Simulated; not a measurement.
# SrFeO3 (Pm-3m): from the listed cell to zero pressure

Aim: the volume at which the pressure of SrFeO3 (Pm-3m) vanishes.

Computed with an electronic-structure code (DFT PBE+U (U_eff = 4 eV on Fe 3d), scalar-relativistic, plane waves, PAW, unless a step's input says otherwise).

These runs use a low cutoff (300 eV) and a coarse mesh on purpose, to show what cheap settings give: their numbers aren't properties of the material.

## Step 1: The structure to begin with

It takes space group Pm-3m (No. 221, cubic). The conventional cell has a = 3.829 Å, b = 3.829 Å, c = 3.829 Å, α = 90.00°, β = 90.00°, γ = 90.00°. Sr (site symmetry m-3m) has 12 O at 2.71 Å as nearest neighbours. Fe (site symmetry m-3m) has 6 O at 1.91 Å as nearest neighbours. O (site symmetry 4/mmm) has 2 Fe at 1.91 Å and 4 Sr at 2.71 Å as nearest neighbours.

As a file:

```cif
data_structure
_symmetry_space_group_name_H-M 'P 1'
_symmetry_Int_Tables_number 1
_cell_length_a 3.8288
_cell_length_b 3.8288
_cell_length_c 3.8288
_cell_angle_alpha 90.000
_cell_angle_beta 90.000
_cell_angle_gamma 90.000
_cell_volume 56.13
loop_
_atom_site_label
_atom_site_type_symbol
_atom_site_fract_x
_atom_site_fract_y
_atom_site_fract_z
_atom_site_occupancy
Sr1 Sr 0.00000 0.00000 0.00000 1
Fe1 Fe 0.50000 0.50000 0.50000 1
O1 O 0.00000 0.50000 0.50000 1
O2 O 0.50000 0.00000 0.50000 1
O3 O 0.50000 0.50000 0.00000 1
```

The moments start at Fe 4.00 μB.

## Step 2: First run, at the start cell

input.yaml reads:

```yaml
crystal:
  lattice:
    - [3.8288137933, 0.0, 0.0]
    - [0.0, 3.8288137933, 0.0]
    - [0.0, 0.0, 3.8288137933]
  atoms:
    - { symbol: Sr, position: [0.0, 0.0, 0.0] }
    - { symbol: Fe, position: [0.5, 0.5, 0.5], spin: 4.0 }
    - { symbol: O, position: [0.0, 0.5, 0.5] }
    - { symbol: O, position: [0.5, 0.0, 0.5] }
    - { symbol: O, position: [0.5, 0.5, 0.0] }
basis:
  ecutwfc: 300
  ecutrho_ratio: 4
kpoints:
  mp_grid: { grid: [4, 4, 4] }
hamiltonian:
  xc: pbe
  hubbard: { sites: [{ species: Fe, l: d, u_eff: 4.0 }] }
scf:
  occupations: { method: gaussian, width: 0.05 }
output:
  forces: true
  stress: true
  eigenvalues: true
  populations: true
  hubbard: { sites: [{ species: Fe, l: d }] }
magnetization:
  spin_polarized: true
```

The run is started by

```
$ dft run input.yaml --threads 2 --pin off --max-ram 5120MiB --backend cpu --events-out ev --progress --plain --runs-dir out
```

What it wrote:

```text
Warning: basis.ecutwfc = 300 eV is below the records' recommended 420 eV, and the density's cutoff is lower with it unless basis.ecutrho_ratio is high enough to keep the records' density cutoff: compare with a run at a higher cutoff
Warning: basis.ecutrho_ratio = 4 (ecutrho = 1200 eV) is below the records' recommended 1680 eV
Warning: RAYON_NUM_THREADS=2 ignored (pool sized by the plan → 2); use --threads N
Sr: projections on atomic orbitals take those of the free atom [Ar 3d10] 4s2 4p6 5s2, of charge +0.00 (hamiltonian.pseudopotentials.projection_atoms); the dataset's partial waves leave at most 2.8e-6 of an orbital's norm unspanned inside its sphere
Fe: projections on atomic orbitals take those of the free atom [Ne] 3s2 3p6 3d6 4s2, of charge +0.00 (hamiltonian.pseudopotentials.projection_atoms); the dataset's partial waves leave at most 1.1e-6 of an orbital's norm unspanned inside its sphere
O: projections on atomic orbitals take those of the free atom [He] 2s2 2p4, of charge +0.00 (hamiltonian.pseudopotentials.projection_atoms); the dataset's partial waves leave at most 1.9e-8 of an orbital's norm unspanned inside its sphere
Engine: dft, aarch64-unknown-linux-gnu
Pseudopotentials: kind: paw
Pseudopotential: Sr, paw, valence charge 10, recommended cutoff 420 eV (normal), Sr.paw
Pseudopotential: Fe, paw, valence charge 16, recommended cutoff 420 eV (normal), Fe.paw
Pseudopotential: O, paw, valence charge 6, recommended cutoff 420 eV (normal), O.paw
Functional definition: PBE
  parameter kappa = 0.804
  parameter beta = 0.06672455060314922
  exchange = pbe_x(kappa = kappa, mu = beta*pi^2/3)
  correlation = pbe_c(beta = beta)
Crystal: 5 atoms, lattice volume = 56.130 Å³
Basis set: ecut = 300 eV, 691 PW (Γ), exchange–correlation on 48×48×48 points (8 copies of the dense FFT grid, shifted against one another)
Bands: 29, of which v1, the nominal top of the filled ones, is band 22 counted from 1 (21 counted from 0)
Symmetry: 48 space group operations
Space group: Pm-3m (ITA 221), of the structure as read, at distance tolerance 3.8e-5 Å
Magnetic group: BNS 221.92 (UNI 1594), of the structure as read, at distance tolerance 3.8e-5 Å
k-points: 10 of 64
Non-local potential: Sr, projectors of the file, l = 0: 3, l = 1: 2, l = 2: 2
Non-local potential: Fe, projectors of the file, l = 0: 3, l = 1: 2, l = 2: 3, l = 3: 1
Non-local potential: O, projectors of the file, l = 0: 2, l = 1: 2, l = 2: 1
PAW form: soft (Blöchl's): semilocal exchange-correlation on the pseudo side does not see the compensation charge
PAW one-centre angular grid: Sr, 110 points (default); XC on 64 Gauss nodes
PAW one-centre angular grid: Fe, 590 points (default); XC on 64 Gauss nodes
PAW one-centre angular grid: O, 110 points (default); XC on 64 Gauss nodes
Initial density: superposition of atomic densities (chi_scale 0.1, normalization cell, long waves kept (reshape's long-wave potential 0.00 eV rms))
Starting moments: Σ|m| = 4 μB on 1 of 5 sites
Initial wavefunctions: pseudopotential atomic-orbital guess
Functional: x = pbe(κ = 0.804, μ = 0.2195149727645171), c = pbe(β = 0.06672455060314922)
SCF iter   1: F=—  HF=-9725.204430 eV  |F-HF|=—  |Δ(HF+E_count)|=         —  Δρ=3.87e-2 (↑3.87e-2 ↓3.72e-2)  dr2=1.97e0  dr2_m=1.82e-1  M=3.993 μB ∫|m|=4.211 μB  β_m=1.00  ethr=3.10e-3  ⟨swp⟩=7.0  Hψ=2650  notcnv=0
preconditioner: auto → Resta (q_TF=auto, 2.620 Å⁻¹)  ε∞=5.9  [insulator: Δε(μ)=0.124 eV  Ē_g=13.114 eV  σ=0.050 eV  W_gap=0.70  n_scr=18 (ndim 8)  ℏωp=28.9 eV  f_vac=0.000  D(μ)=2.73/eV (n_scr^D=26)  ε∞_Penn≈5.9]
spin=Collinear: Resta preconditioning applied to the charge; magnetization (m = ρ↑ − ρ↓) channel mixes plain (no charge-response kernel on spin).
SCF iter   2: F=—  HF=-9725.098280 eV  |F-HF|=—  |Δ(HF+E_count)|=   1.06e-1  Δρ=2.27e-2 (↑2.20e-2 ↓2.27e-2)  dr2=1.10e0  dr2_m=5.95e-3  M=4.000 μB ∫|m|=4.267 μB  β_m=1.00  ethr=3.10e-3  ⟨swp⟩=2.2  Hψ=835  notcnv=0  defer=42
SCF iter   3: F=—  HF=-9724.970339 eV  |F-HF|=—  |Δ(HF+E_count)|=   1.28e-1  Δρ=9.65e-3 (↑9.54e-3 ↓9.65e-3)  dr2=1.73e-1  dr2_m=2.75e-3  M=4.000 μB ∫|m|=4.247 μB  β_m=0.30  ethr=2.49e-3  ⟨swp⟩=2.6  Hψ=986  notcnv=0  defer=42
SCF iter   4: F=—  HF=-9725.013396 eV  |F-HF|=—  |Δ(HF+E_count)|=   4.31e-2  Δρ=6.29e-3 (↑6.29e-3 ↓5.63e-3)  dr2=5.13e-2  dr2_m=2.17e-3  M=4.000 μB ∫|m|=4.240 μB  β_m=0.30  ethr=3.93e-4  ⟨swp⟩=2.6  Hψ=992  notcnv=0  defer=40
SCF iter   5: F=—  HF=-9725.046518 eV  |F-HF|=—  |Δ(HF+E_count)|=   3.31e-2  Δρ=3.57e-3 (↑3.57e-3 ↓3.14e-3)  dr2=5.79e-3  dr2_m=3.48e-3  M=4.000 μB ∫|m|=4.230 μB  β_m=0.30  ethr=1.16e-4  ⟨swp⟩=2.2  Hψ=1073  notcnv=0  defer=40
SCF iter   6: F=—  HF=-9725.068233 eV  |F-HF|=—  |Δ(HF+E_count)|=   2.17e-2  Δρ=3.66e-3 (↑1.89e-3 ↓3.66e-3)  dr2=3.59e-3  dr2_m=3.30e-3  M=4.000 μB ∫|m|=4.221 μB  β_m=0.30  ethr=1.32e-5  ⟨swp⟩=2.0  Hψ=911  notcnv=0  defer=40
SCF iter   7: F=—  HF=-9725.078327 eV  |F-HF|=—  |Δ(HF+E_count)|=   1.01e-2  Δρ=1.99e-3 (↑1.99e-3 ↓1.80e-3)  dr2=4.98e-5  dr2_m=1.82e-3  M=4.000 μB ∫|m|=4.219 μB  β_m=0.30  ethr=8.16e-6  ⟨swp⟩=2.0  Hψ=900  notcnv=0  defer=40
SCF iter   8: F=—  HF=-9725.083592 eV  |F-HF|=—  |Δ(HF+E_count)|=   5.27e-3  Δρ=1.59e-3 (↑1.58e-3 ↓1.59e-3)  dr2=3.38e-5  dr2_m=1.27e-3  M=4.000 μB ∫|m|=4.216 μB  β_m=0.30  ethr=1.13e-7  ⟨swp⟩=2.0  Hψ=1005  notcnv=0  defer=40
SCF iter   9: F=—  HF=-9725.086371 eV  |F-HF|=—  |Δ(HF+E_count)|=   2.78e-3  Δρ=1.32e-3 (↑1.32e-3 ↓1.16e-3)  dr2=1.34e-5  dr2_m=7.93e-4  M=4.000 μB ∫|m|=4.213 μB  β_m=0.30  ethr=7.67e-8  ⟨swp⟩=2.0  Hψ=983  notcnv=0  defer=40
SCF iter  10: F=—  HF=-9725.087762 eV  |F-HF|=—  |Δ(HF+E_count)|=   1.39e-3  Δρ=1.06e-3 (↑1.04e-3 ↓1.06e-3)  dr2=4.67e-7  dr2_m=5.64e-4  M=4.000 μB ∫|m|=4.211 μB  β_m=0.30  ethr=3.04e-8  ⟨swp⟩=2.0  Hψ=986  notcnv=0  defer=40
Mixer restart at iter 10: flushing history
spin-set hold released at iteration 10 (site moments contracting): the magnetisation degrees of freedom join the quasi-Newton model from the next iteration; the mixer history was flushed
SCF iter  11: F=—  HF=-9725.088500 eV  |F-HF|=—  |Δ(HF+E_count)|=   7.38e-4  Δρ=8.96e-4 (↑8.44e-4 ↓8.96e-4)  dr2=1.72e-6  dr2_m=3.89e-4  M=4.000 μB ∫|m|=4.209 μB  β_m=0.65  ethr=2.27e-10  ⟨swp⟩=11.3  Hψ=3025  notcnv=0
SCF iter  12: F=—  HF=-9725.089392 eV  |F-HF|=—  |Δ(HF+E_count)|=   8.92e-4  Δρ=2.25e-4 (↑2.25e-4 ↓1.40e-4)  dr2=5.19e-6  dr2_m=1.56e-5  M=4.000 μB ∫|m|=4.202 μB  β_m=0.82  ethr=1.06e-9  ⟨swp⟩=3.6  Hψ=1495  notcnv=0
SCF iter  13: F=—  HF=-9725.089422 eV  |F-HF|=—  |Δ(HF+E_count)|=   3.01e-5  Δρ=3.34e-4 (↑1.50e-4 ↓3.34e-4)  dr2=1.10e-4  dr2_m=5.03e-6  M=4.000 μB ∫|m|=4.200 μB  β_m=0.59  ethr=1.06e-9  ⟨swp⟩=3.1  Hψ=1305  notcnv=0  recentre
SCF iter  14: F=-9725.089406 eV  HF=-9725.089406 eV  |F-HF|=1.09e-8  |Δ(HF+E_count)|=   1.61e-5  Δρ=1.20e-5 (↑1.03e-5 ↓1.20e-5)  dr2=7.34e-8  dr2_m=3.20e-8  M=4.000 μB ∫|m|=4.200 μB  ethr=2.27e-10  ⟨swp⟩=4.4  Hψ=2844  notcnv=0
SCF 1 converged in 14 iterations: F = -9725.089406 eV  dr2 = 7.34e-8
SCF converged after 14 iterations
Magnetization: 4.0000 μB (24.0000 up, 20.0000 down)
Absolute magnetization: 4.2130 μB (∫|ρ↑−ρ↓|, with the PAW one-centre terms)
Spin contamination: 0.1753 ħ² per cell (⟨S²⟩ above its minimum at these occupations)
Per-site moments (μB) at R_I (Å): [(0.008199486760691462, 1.116794331321495), (3.4263855971192627, 0.789692844868125), (0.06340303218631405, 0.789692844868125), (0.06340303218631423, 0.789692844868125), (0.0634030321863138, 0.789692844868125)]
Free energy (F): -9725.089406 eV
Harris-Foulkes:  -9725.089406 eV  (|F-HF|=1.09e-8)
Internal energy: -9725.086144 eV  (E = F + TS)
E sigma→0 (E₀):  -9725.087775 eV
Entropy (-TS):   -0.003261 eV (-0.652 meV/atom)
Fermi energy:    11.068661 eV
--- Per-component energies (eV) ---
  E_band       = -369.580820
  E_kinetic    = 1123.075518
  E_local      = -4342.658236  (includes V_loc(G=0)·N_el)
  E_nonlocal   = 565.083369
  E_hartree    = 1671.479051
  E_xc         = -515.691157
  E_vxc        = -600.417421  (∫ρ·V_xc dr)
  E_hubbard    = 2.182002  (on-site DFT+U / exact-exchange correction)
  E_vhub       = -7.407207  (the Hubbard potential's part of the band-sum identity)
  E_paw        = -4535.578857  (= ΣΔE_a)
  E_vpaw       = -450.245025  (= ΣTr[D̂ρ^β])
  E_aug_tail   = 0.030049  (compensation charges beyond the density's cutoff)
  E_ewald      = -3693.007883
  E_smearing   = -0.003261  (= −TS)
  E_closure    = 0.000000  (closes the sum)
  Σ components = -9725.089406   (vs F -9725.089406, Δ=0.00e0)
--- Forces (eV/Å), atoms counted from 1 ---
  atom   1  Sr     0.00000000    -0.00000000    -0.00000000
  atom   2  Fe     0.00000000     0.00000000     0.00000000
  atom   3  O      0.00000000    -0.00000000    -0.00000000
  atom   4  O      0.00000000    -0.00000000     0.00000000
  atom   5  O      0.00000000    -0.00000000     0.00000000
  max |Σ_I F_I| component: 5.23e-29 eV/Å
--- Stress (GPa, compression-positive) ---
        6.600911      -0.000000       0.000000
       -0.000000       6.600911       0.000000
        0.000000       0.000000       6.600911
  P = ⅓ Tr σ = 6.6009 GPa (66.009 kbar)
--- Band table (eV; the first three rows and the last of 20) ---
  k-point 0 ↑: bands = ["-80.6218", "-46.5477", "-46.5477", "-46.5477", "-21.7931", "-7.7472", "-6.4118", "-6.4118", "-3.8149", "-3.8149", "-3.8149", "4.1984", "4.1984", "4.1984", "6.3348", "6.3348", "6.4529", "6.4529", "6.4529", "9.2210", "9.2210", "9.2210", "9.9371", "9.9371", "9.9371", "16.2330", "16.2330", "17.1815", "18.8622"]
  k-point 1 ↑: bands = ["-80.6217", "-46.5466", "-46.5459", "-46.5459", "-21.7769", "-7.7436", "-6.4802", "-6.3872", "-3.7818", "-3.7818", "-3.5196", "4.0286", "4.0286", "4.1305", "4.2203", "6.3344", "6.5274", "6.5274", "7.8874", "8.7645", "9.2509", "9.2509", "9.8335", "9.8335", "9.9571", "17.2096", "17.2196", "18.5669", "18.9651"]
  k-point 2 ↑: bands = ["-80.6212", "-46.5411", "-46.5411", "-46.5403", "-21.7603", "-7.8126", "-6.4045", "-6.3588", "-3.7480", "-3.7480", "-3.2754", "3.1034", "3.8933", "3.8933", "4.2425", "6.3469", "6.5473", "6.5473", "7.8615", "8.4266", "9.4282", "9.4282", "9.6512", "9.6512", "10.3224", "18.2303", "18.4606", "19.0770", "20.5398"]
  k-point 9 ↓: bands = ["-76.1918", "-42.2356", "-42.2356", "-42.2356", "-21.7020", "-6.2362", "-6.2362", "-6.2362", "-4.1109", "-4.1109", "-4.1109", "4.0849", "6.0407", "6.0407", "6.9775", "6.9775", "6.9775", "10.6762", "10.6762", "10.6762", "13.0977", "13.0977", "13.0977", "15.6576", "15.6576", "17.8685", "17.8685", "17.8685", "20.8512"]
Occupation matrices written to <dir>
--- Löwdin populations: 5 sites ---
  site symbol       q [e]    m [muB]
     0     Sr      8.2902     0.0139
     1     Fe     14.5064     3.5385
     2      O      6.9516     0.1356
     3      O      6.9516     0.1356
     4      O      6.9516     0.1356
  spilling = 0.007922 (of n_electrons = 44.000000)
--- Occupation matrices: 1 shell (run DFT+U table (all-electron-ortho-atomic); ε = 6.08e-3) ---
  Fe1 d_3D: site group Oh (m-3m)
  Fe1 d_3D up     Tr n = 4.7438  λ = 0.876 0.876 0.997 0.997 0.997  [2× z2 0.50 (Eg 1.00) Eg(1.00) | 3× xz 0.33 (T2g 1.00) T2g(1.00)]
  Fe1 d_3D dn     Tr n = 1.1417  λ = 0.183 0.183 0.183 0.297 0.297  [3× xz 0.33 (T2g 1.00) T2g(1.00) | 2× z2 0.50 (Eg 1.00) Eg(1.00)]
  Tr n, λ and their labels are of the run-group-symmetrised matrices; stabiliser: 48 of 96 elements of G0×{1,Θ} (closed), max defect 2.4e-15 at τ = 1.3e-3
```

Run time: 2.4 s. Hardware: 2 threads of Arm Neoverse V1, shared host; peak memory 0.32 GiB.

This gives: volume 11.226 Å³/atom, pressure 6.60 GPa, a metal on this mesh, moments in the atoms' spheres Fe 3.43; O 0.06 μB.

## Step 3: The same volume, run 2

input.yaml: that of step 2 with these lines changed.

```diff
@@ -15,3 +15,3 @@
 kpoints:
-  mp_grid: { grid: [4, 4, 4] }
+  mp_grid: { grid: [6, 6, 6] }
 hamiltonian:
@@ -21,2 +21,3 @@
   occupations: { method: gaussian, width: 0.05 }
+  lower_state_search: "off"
 output:
@@ -29 +30,7 @@
   spin_polarized: true
+checkpoint:
+  read: start.run
+  write: ck
+  compress: false
+  write_wavefunctions: false
+  write_every: 100000
```

start.run holds the state that an earlier run reached from these same starting moments.

The run is started by

```
$ dft run input.yaml --threads 2 --pin off --max-ram 5120MiB --backend cpu --events-out ev --progress --plain --runs-dir out
```

What it wrote:

```text
Warning: basis.ecutwfc = 300 eV is below the records' recommended 420 eV, and the density's cutoff is lower with it unless basis.ecutrho_ratio is high enough to keep the records' density cutoff: compare with a run at a higher cutoff
Warning: basis.ecutrho_ratio = 4 (ecutrho = 1200 eV) is below the records' recommended 1680 eV
Warning: RAYON_NUM_THREADS=2 ignored (pool sized by the plan → 2); use --threads N
Sr: projections on atomic orbitals take those of the free atom [Ar 3d10] 4s2 4p6 5s2, of charge +0.00 (hamiltonian.pseudopotentials.projection_atoms); the dataset's partial waves leave at most 2.8e-6 of an orbital's norm unspanned inside its sphere
Fe: projections on atomic orbitals take those of the free atom [Ne] 3s2 3p6 3d6 4s2, of charge +0.00 (hamiltonian.pseudopotentials.projection_atoms); the dataset's partial waves leave at most 1.1e-6 of an orbital's norm unspanned inside its sphere
O: projections on atomic orbitals take those of the free atom [He] 2s2 2p4, of charge +0.00 (hamiltonian.pseudopotentials.projection_atoms); the dataset's partial waves leave at most 1.9e-8 of an orbital's norm unspanned inside its sphere
[... 10 set-up lines as earlier in the session ...]
Crystal: 5 atoms, lattice volume = 56.130 Å³
Basis set: ecut = 300 eV, 691 PW (Γ), exchange–correlation on 48×48×48 points (8 copies of the dense FFT grid, shifted against one another)
Bands: 29, of which v1, the nominal top of the filled ones, is band 22 counted from 1 (21 counted from 0)
[... 2 set-up lines as earlier in the session ...]
Magnetic group: BNS 221.92 (UNI 1594), of the structure as read, at distance tolerance 3.8e-5 Å
k-points: 20 of 216
[... 7 set-up lines as earlier in the session ...]
Initial density: read from a saved state, or passed on in memory by an earlier SCF of this step, an earlier step, the calling program or the single point that the run made first
Starting moments: Σ|m| = 4 μB on 1 of 5 sites; this step starts from the density that it was given
[... 2 set-up lines as earlier in the session ...]
iter 1 solved again at ethr=7.76e-6 eV; its pass at ethr=3.10e-3 eV (dr2=3.41e-3 eV) is discarded
SCF iter   1: F=—  HF=-9725.151027 eV  |F-HF|=—  |Δ(HF+E_count)|=         —  Δρ=3.07e-3 (↑2.02e-3 ↓3.07e-3)  dr2=2.33e-3  dr2_m=2.90e-3  M=4.083 μB ∫|m|=4.239 μB  β_m=0.30  ethr=7.76e-6  ⟨swp⟩=2.4  Hψ=7450  notcnv=0
preconditioner: auto → Resta (q_TF=auto, 2.620 Å⁻¹)  ε∞=5.6  [insulator: Δε(μ)=0.061 eV  Ē_g=13.479 eV  σ=0.050 eV  W_gap=0.61  n_scr=18 (ndim 8)  ℏωp=28.9 eV  f_vac=0.000  D(μ)=0.58/eV (n_scr^D=0)  ε∞_Penn≈5.6]
spin=Collinear: Resta preconditioning applied to the charge; magnetization (m = ρ↑ − ρ↓) channel mixes plain (no charge-response kernel on spin).
SCF iter   2: F=—  HF=-9725.151253 eV  |F-HF|=—  |Δ(HF+E_count)|=   2.26e-4  Δρ=1.78e-3 (↑1.78e-3 ↓1.65e-3)  dr2=1.89e-4  dr2_m=1.41e-3  M=4.083 μB ∫|m|=4.239 μB  β_m=0.44  ethr=5.30e-6  ⟨swp⟩=1.5  Hψ=1332  notcnv=0
SCF iter   3: F=—  HF=-9725.151708 eV  |F-HF|=—  |Δ(HF+E_count)|=   4.55e-4  Δρ=1.36e-3 (↑7.86e-4 ↓1.36e-3)  dr2=5.29e-4  dr2_m=5.22e-4  M=4.083 μB ∫|m|=4.236 μB  β_m=0.52  ethr=4.30e-7  ⟨swp⟩=2.0  Hψ=1990  notcnv=0
SCF iter   4: F=—  HF=-9725.151830 eV  |F-HF|=—  |Δ(HF+E_count)|=   1.22e-4  Δρ=1.58e-4 (↑1.41e-4 ↓1.58e-4)  dr2=2.72e-6  dr2_m=9.88e-6  M=4.083 μB ∫|m|=4.234 μB  β_m=0.76  ethr=4.30e-7  ⟨swp⟩=2.0  Hψ=1783  notcnv=0
SCF iter   5: F=—  HF=-9725.151836 eV  |F-HF|=—  |Δ(HF+E_count)|=   6.24e-6  Δρ=1.36e-5 (↑6.45e-6 ↓1.36e-5)  dr2=5.51e-8  dr2_m=3.85e-8  M=4.083 μB ∫|m|=4.233 μB  β_m=0.87  ethr=2.27e-10  ⟨swp⟩=5.0  Hψ=5751  notcnv=0
SCF iter   6: F=-9725.151836 eV  HF=-9725.151836 eV  |F-HF|=3.00e-10  |Δ(HF+E_count)|=   6.93e-8  Δρ=5.04e-6 (↑2.93e-6 ↓5.04e-6)  dr2=1.55e-8  dr2_m=4.29e-9  M=4.083 μB ∫|m|=4.233 μB  ethr=1.25e-10  ⟨swp⟩=1.6  Hψ=3822  notcnv=0
SCF 1 converged in 6 iterations: F = -9725.151836 eV  dr2 = 1.55e-8
SCF converged after 6 iterations
Magnetization: 4.0833 μB (24.0417 up, 19.9583 down)
Absolute magnetization: 4.2436 μB (∫|ρ↑−ρ↓|, with the PAW one-centre terms)
Spin contamination: 0.1491 ħ² per cell (⟨S²⟩ above its minimum at these occupations)
Per-site moments (μB) at R_I (Å): [(0.007448040848452612, 1.116794331321495), (3.416315439025259, 0.789692844868125), (0.09249358079089094, 0.789692844868125), (0.09249358079089108, 0.789692844868125), (0.09249358079089065, 0.789692844868125)]
Free energy (F): -9725.151836 eV
Harris-Foulkes:  -9725.151836 eV  (|F-HF|=3.00e-10)
Internal energy: -9725.151110 eV  (E = F + TS)
E sigma→0 (E₀):  -9725.151473 eV
Entropy (-TS):   -0.000727 eV (-0.145 meV/atom)
Fermi energy:    10.657893 eV
--- Per-component energies (eV) ---
  E_band       = -369.034220
  E_kinetic    = 1123.143331
  E_local      = -4343.453176  (includes V_loc(G=0)·N_el)
  E_nonlocal   = 565.112958
  E_hartree    = 1672.155503
  E_xc         = -515.699407
  E_vxc        = -600.429584  (∫ρ·V_xc dr)
  E_hubbard    = 2.189183  (on-site DFT+U / exact-exchange correction)
  E_vhub       = -7.406887  (the Hubbard potential's part of the band-sum identity)
  E_paw        = -4535.621655  (= ΣΔE_a)
  E_vpaw       = -450.335866  (= ΣTr[D̂ρ^β])
  E_aug_tail   = 0.030035  (compensation charges beyond the density's cutoff)
  E_ewald      = -3693.007883
  E_smearing   = -0.000727  (= −TS)
  E_closure    = 0.000000  (closes the sum)
  Σ components = -9725.151836   (vs F -9725.151836, Δ=0.00e0)
--- Forces (eV/Å), atoms counted from 1 ---
  atom   1  Sr    -0.00000000     0.00000000    -0.00000000
  atom   2  Fe     0.00000000     0.00000000     0.00000000
  atom   3  O      0.00000000    -0.00000000    -0.00000000
  atom   4  O      0.00000000    -0.00000000     0.00000000
  atom   5  O      0.00000000     0.00000000     0.00000000
  max |Σ_I F_I| component: 4.25e-29 eV/Å
--- Stress (GPa, compression-positive) ---
        6.999032      -0.000000      -0.000000
       -0.000000       6.999032      -0.000000
        0.000000       0.000000       6.999032
  P = ⅓ Tr σ = 6.9990 GPa (69.990 kbar)
--- Band table (eV; the first three rows and the last of 40) ---
  k-point 0 ↑: bands = ["-80.5583", "-46.4856", "-46.4856", "-46.4856", "-21.7995", "-7.7712", "-6.4361", "-6.4361", "-3.8215", "-3.8215", "-3.8215", "4.2503", "4.2503", "4.2503", "6.3927", "6.3927", "6.4375", "6.4375", "6.4375", "9.1898", "9.1898", "9.1898", "9.9079", "9.9079", "9.9079", "16.2261", "16.2261", "17.1734", "18.8586"]
[... 3 lines left out ...]
Occupation matrices written to <dir>
--- Löwdin populations: 5 sites ---
  site symbol       q [e]    m [muB]
     0     Sr      8.2901     0.0126
     1     Fe     14.5132     3.5276
     2      O      6.9496     0.1683
     3      O      6.9496     0.1683
     4      O      6.9496     0.1683
  spilling = 0.007907 (of n_electrons = 44.000000)
--- Occupation matrices: 1 shell (run DFT+U table (all-electron-ortho-atomic); ε = 4.65e-3) ---
  Fe1 d_3D: site group Oh (m-3m)
  Fe1 d_3D up     Tr n = 4.7427  λ = 0.876 0.876 0.997 0.997 0.997  [2× z2 0.50 (Eg 1.00) Eg(1.00) | 3× xz 0.33 (T2g 1.00) T2g(1.00)]
  Fe1 d_3D dn     Tr n = 1.1499  λ = 0.182 0.182 0.182 0.302 0.302  [3× xz 0.33 (T2g 1.00) T2g(1.00) | 2× z2 0.50 (Eg 1.00) Eg(1.00)]
  Tr n, λ and their labels are of the run-group-symmetrised matrices; stabiliser: 48 of 96 elements of G0×{1,Θ} (closed), max defect 2.3e-15 at τ = 9.9e-4
```

It took 2.5 s on 2 threads of Arm Neoverse V1, shared host; peak memory 0.34 GiB.

Result: volume 11.226 Å³/atom, pressure 7.00 GPa, metallic, moments in the atoms' spheres Fe 3.42; O 0.09 μB.

[end of part 1 of 3]
